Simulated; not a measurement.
**C2H5BF radical: one molecule under many settings**

Aim: run C2H5BF radical under a spread of inputs, and see what each costs and gives.

The runs use an electronic-structure code, Gaussian basis; the settings change from run to run.

## Step 1: The molecule

An earlier PBE0-D4 in a triple-zeta def2 set relaxation fixed the geometry.

SMILES `[CH2]B(C)F`, 9 atoms, charge 0, spin multiplicity 2.

Atoms are counted from 1 here; the program's logs count them from 0.

Bond lengths: C1–B2 1.535 Å, C1–H5 1.086 Å, C1–H6 1.085 Å, B2–C3 1.563 Å, B2–F4 1.342 Å, C3–H7 1.091 Å, C3–H8 1.096 Å, C3–H9 1.095 Å. Angles: B2–C1–H5 122.2°, B2–C1–H6 122.7°, H5–C1–H6 115.1°, C1–B2–C3 125.8°, C1–B2–F4 116.8°, C3–B2–F4 117.4°, B2–C3–H7 114.0°, B2–C3–H8 109.9°, B2–C3–H9 110.2°, H7–C3–H8 108.3°, H7–C3–H9 108.5°, H8–C3–H9 105.7°.

## Step 2: revPBE/def2-mTZVP

Set apart from the defaults: multiplicity 4, restricted open-shell orbitals, atoms shaken by 0.15 Å, finite nuclei, high accuracy, the search for lower states set to light.

Contents of in.yaml:

```yaml
crystal:
  periodic: [false, false, false]
  atoms:
    - {symbol: C, position_ang: [-0.404528, 1.235396, -0.708120]}
    - {symbol: B, position_ang: [0.056902, 0.078620, -0.537017]}
    - {symbol: C, position_ang: [0.183006, -0.699102, 1.139640]}
    - {symbol: F, position_ang: [0.757753, -0.884419, -1.535226]}
    - {symbol: H, position_ang: [-0.552527, 1.643862, -1.855439]}
    - {symbol: H, position_ang: [-1.292339, 1.770094, -0.216176]}
    - {symbol: H, position_ang: [-0.514344, -0.224027, 1.651143]}
    - {symbol: H, position_ang: [1.220876, -0.777372, 1.364038]}
    - {symbol: H, position_ang: [-0.077713, -1.913787, 0.783979]}
basis:
  gaussian: {orbitals: def2-mTZVP, nuclear_model: gaussian}
magnetization: {spin_polarized: false, initial_magnetization: 3}
hamiltonian: {xc: {name: revPBE}}
accuracy: high
scf: {lower_state_search: light}
output: {forces: true}
```

Started as:

```
$ dft run in.yaml --threads 4 --pin off --events-out ev --progress --plain --max-ram 10444MiB
```

The program printed, cut to the lines that bear on the results:

```text
Functional definition: revPBE
  name "revPBE"
  cite "Zhang & Yang, Phys. Rev. Lett. 80, 890 (1998) doi:10.1103/PhysRevLett.80.890"
  cite "Perdew, Burke & Ernzerhof, Phys. Rev. Lett. 77, 3865 (1996) doi:10.1103/PhysRevLett.77.3865"
[...]
1928 factors; integrals over basis functions are off by at most 3.7e-9 eV
[...]
mean field -5539.00806063 eV, -203.5547917535 hartree, gradient 3.1e-8 eV, S^2 3.750000; 10 other end points of the search recorded, 0 dependent functions left out
[...]
reference -5539.00806598 eV, -203.5547919503 hartree; 17, 14 occupied and 74, 77 virtual orbitals, 1928 factors
Total energy: -5539.00806598 eV, -203.5547919503 hartree
Atom 0 at    -0.404528     1.235396    -0.708120 Å, force    -6.823025    17.219842    -3.999208 eV/Å
Atom 1 at     0.056902     0.078620    -0.537017 Å, force     7.233444   -17.614755    -0.473035 eV/Å
Atom 2 at     0.183006    -0.699102     1.139640 Å, force     2.585348    -5.965396    -4.378659 eV/Å
Atom 3 at     0.757753    -0.884419    -1.535226 Å, force    -1.682328     1.484848     2.313296 eV/Å
Atom 4 at    -0.552527     1.643862    -1.855439 Å, force     1.026191    -0.735108     2.339162 eV/Å
Atom 5 at    -1.292339     1.770094    -0.216176 Å, force    -0.426008    -0.481518    -0.113306 eV/Å
Atom 6 at    -0.514344    -0.224027     1.651143 Å, force    -3.069059     2.518145     2.675795 eV/Å
Atom 7 at     1.220876    -0.777372     1.364038 Å, force     0.950238     0.607026     0.893866 eV/Å
Atom 8 at    -0.077713    -1.913787     0.783979 Å, force     0.205198     2.966917     0.742089 eV/Å
Dipole moment:    -0.132570     0.022865     0.451743 e Å
```

Run time: 6 s. Hardware: 4 threads of Arm Neoverse V2, shared host.

Largest force 19.048 eV/Å, dipole 2.26 D.

## Step 3: BHLYP/pcseg-2

Options: relativity set to none, the search for lower states set to full.

Contents of in.yaml:

```yaml
crystal:
  periodic: [false, false, false]
  atoms:
    - {symbol: C, position_ang: [-0.604479, 1.145499, -0.833749]}
    - {symbol: B, position_ang: [0.201742, -0.115374, -0.492177]}
    - {symbol: C, position_ang: [0.324116, -0.765418, 0.923930]}
    - {symbol: F, position_ang: [0.859077, -0.705397, -1.502308]}
    - {symbol: H, position_ang: [-0.647960, 1.550309, -1.840976]}
    - {symbol: H, position_ang: [-1.171313, 1.698053, -0.091209]}
    - {symbol: H, position_ang: [-0.250231, -0.253848, 1.697020]}
    - {symbol: H, position_ang: [1.374865, -0.788019, 1.234420]}
    - {symbol: H, position_ang: [0.002781, -1.812107, 0.887951]}
basis:
  gaussian: {orbitals: pcseg-2}
magnetization: {spin_polarized: true, initial_magnetization: 1}
hamiltonian: {xc: {name: BHLYP}, pseudopotentials: {relativity: none}}
scf: {lower_state_search: full}
output: {forces: true}
```

The command is unchanged.

The program printed, cut to the lines that bear on the results:

```text
Functional definition: BHLYP
  name "BHLYP"
  cite "Becke, J. Chem. Phys. 98, 1372 (1993) doi:10.1063/1.464304"
  cite "Becke, Phys. Rev. A 38, 3098 (1988) doi:10.1103/PhysRevA.38.3098"
  cite "Lee, Yang & Parr, Phys. Rev. B 37, 785 (1988) doi:10.1103/PhysRevB.37.785"
[...]
999 factors; their error is unknown
[...]
mean field -5548.90911870 eV, -203.9186489264 hartree, gradient 2.9e-5 eV, S^2 0.753501; 3 other end points of the search recorded, 0 dependent functions left out
[...]
reference -5548.90929517 eV, -203.9186554116 hartree; 16, 15 occupied and 174, 175 virtual orbitals, 999 factors
Total energy: -5548.90929517 eV, -203.9186554116 hartree
Atom 0 at    -0.604479     1.145499    -0.833749 Å, force    -0.103777     0.166075    -0.051512 eV/Å
Atom 1 at     0.201742    -0.115374    -0.492177 Å, force     0.101018    -0.060198    -0.246430 eV/Å
Atom 2 at     0.324116    -0.765418     0.923930 Å, force     0.052496    -0.127320     0.181075 eV/Å
Atom 3 at     0.859077    -0.705397    -1.502308 Å, force    -0.204070     0.179573     0.325093 eV/Å
Atom 4 at    -0.647960     1.550309    -1.840976 Å, force     0.013877    -0.134799     0.336900 eV/Å
Atom 5 at    -1.171313     1.698053    -0.091209 Å, force     0.189069    -0.183265    -0.252905 eV/Å
Atom 6 at    -0.250231    -0.253848     1.697020 Å, force     0.163639    -0.148497    -0.219909 eV/Å
Atom 7 at     1.374865    -0.788019     1.234420 Å, force    -0.290178     0.015469    -0.083351 eV/Å
Atom 8 at     0.002781    -1.812107     0.887951 Å, force     0.077927     0.292962     0.011039 eV/Å
Dipole moment:    -0.185175     0.193534     0.209524 e Å
```

Run time: 4.7 s. Hardware: 4 threads of Arm Neoverse V2, shared host; peak memory 0.47 GiB.

Largest force 0.424 eV/Å, dipole 1.63 D, ⟨S²⟩ 0.754.

## Step 4: revPBE/x2c-TZVPPall

This run has restricted open-shell orbitals, atoms shaken by 0.08 Å, high accuracy, the search for lower states set to light.

Contents of in.yaml:

```yaml
crystal:
  periodic: [false, false, false]
  atoms:
    - {symbol: C, position_ang: [-0.514003, 1.133202, -0.840786]}
    - {symbol: B, position_ang: [0.269107, -0.093371, -0.492136]}
    - {symbol: C, position_ang: [0.360697, -0.785010, 0.937659]}
    - {symbol: F, position_ang: [0.919921, -0.718434, -1.496091]}
    - {symbol: H, position_ang: [-0.635943, 1.718236, -1.907412]}
    - {symbol: H, position_ang: [-1.103989, 1.590778, -0.136147]}
    - {symbol: H, position_ang: [-0.117307, -0.331183, 1.796713]}
    - {symbol: H, position_ang: [1.399400, -0.878014, 1.295326]}
    - {symbol: H, position_ang: [-0.001196, -1.833960, 0.947265]}
basis:
  gaussian: {orbitals: x2c-TZVPPall}
magnetization: {spin_polarized: false, initial_magnetization: 1}
hamiltonian: {xc: {name: revPBE}}
accuracy: high
scf: {lower_state_search: light}
output: {forces: true}
```

Same command.

The program printed, cut to the lines that bear on the results:

```text
Functional definition: revPBE
  name "revPBE"
  cite "Zhang & Yang, Phys. Rev. Lett. 80, 890 (1998) doi:10.1103/PhysRevLett.80.890"
  cite "Perdew, Burke & Ernzerhof, Phys. Rev. Lett. 77, 3865 (1996) doi:10.1103/PhysRevLett.77.3865"
[...]
3405 factors; integrals over basis functions are off by at most 3.5e-8 eV
[...]
mean field -5552.62667503 eV, -204.0552666019 hartree, gradient 4.0e-8 eV, S^2 0.750000; 0 other end points of the search recorded, 0 dependent functions left out
[...]
reference -5552.62668002 eV, -204.0552667851 hartree; 16, 15 occupied and 178, 179 virtual orbitals, 3405 factors
Total energy: -5552.62668002 eV, -204.0552667851 hartree
Relativity: scalar
Atom 0 at    -0.514003     1.133202    -0.840786 Å, force     0.089635     1.646498    -4.107300 eV/Å
Atom 1 at     0.269107    -0.093371    -0.492136 Å, force     0.460363    -1.183463     0.495283 eV/Å
Atom 2 at     0.360697    -0.785010     0.937659 Å, force     0.317179    -0.460801     0.238516 eV/Å
Atom 3 at     0.919921    -0.718434    -1.496091 Å, force     0.372595    -0.279631    -0.364815 eV/Å
Atom 4 at    -0.635943     1.718236    -1.907412 Å, force     0.584848    -1.693203     2.396437 eV/Å
Atom 5 at    -1.103989     1.590778    -0.136147 Å, force    -1.534852     1.248874     1.911726 eV/Å
Atom 6 at    -0.117307    -0.331183     1.796713 Å, force    -0.596428     0.599935     0.127487 eV/Å
Atom 7 at     1.399400    -0.878014     1.295326 Å, force     0.276842    -0.024491    -0.356659 eV/Å
Atom 8 at    -0.001196    -1.833960     0.947265 Å, force     0.029818     0.146281    -0.340678 eV/Å
Dipole moment:    -0.179799     0.196151     0.194276 e Å
```

Wall time 8 s (4 threads of Arm Neoverse V2, shared host); peak memory 0.97 GiB.

Largest force 4.426 eV/Å, dipole 1.58 D.

## Step 5: B3LYP5/aug-pcseg-2

Options: charge -1, multiplicity 1, atoms shaken by 0.15 Å.

Contents of in.yaml:

```yaml
crystal:
  periodic: [false, false, false]
  atoms:
    - {symbol: C, position_ang: [-0.614132, 1.213556, -0.621329]}
    - {symbol: B, position_ang: [0.221441, 0.092498, -0.542305]}
    - {symbol: C, position_ang: [0.454061, -0.797491, 0.803182]}
    - {symbol: F, position_ang: [0.914060, -0.537892, -1.605203]}
    - {symbol: H, position_ang: [-0.735488, 1.672973, -1.828647]}
    - {symbol: H, position_ang: [-1.442580, 1.655508, -0.439877]}
    - {symbol: H, position_ang: [-0.061744, -0.050391, 1.888297]}
    - {symbol: H, position_ang: [1.095987, -0.689736, 1.291498]}
    - {symbol: H, position_ang: [0.125783, -1.661819, 0.883568]}
basis:
  gaussian: {orbitals: aug-pcseg-2}
total_charge: -1
hamiltonian: {xc: {name: B3LYP5}}
```

Same command.

The program printed, cut to the lines that bear on the results:

```text
Functional definition: B3LYP5
  name "B3LYP5"
  cite "Stephens, Devlin, Chabalowski & Frisch, J. Phys. Chem. 98, 11623 (1994) doi:10.1021/j100096a001"
  cite "Becke, Phys. Rev. A 38, 3098 (1988) doi:10.1103/PhysRevA.38.3098"
  cite "Lee, Yang & Parr, Phys. Rev. B 37, 785 (1988) doi:10.1103/PhysRevB.37.785"
  cite "Vosko, Wilk & Nusair, Can. J. Phys. 58, 1200 (1980) doi:10.1139/p80-159"
[...]
1106 factors; their error is unknown
[...]
mean field -5544.50034012 eV, -203.7566293022 hartree, gradient 5.2e-5 eV, S^2 0.000000; 0 other end points of the search recorded, 0 dependent functions left out
reference -5544.50064313 eV, -203.7566404374 hartree; 16, 16 occupied and 283, 283 virtual orbitals, 1106 factors
Total energy: -5544.50064313 eV, -203.7566404374 hartree
```

Run time: 2.2 s. Hardware: 4 threads of Arm Neoverse V2, shared host; peak memory 0.53 GiB.

(Part 1 of 2 ends here.)
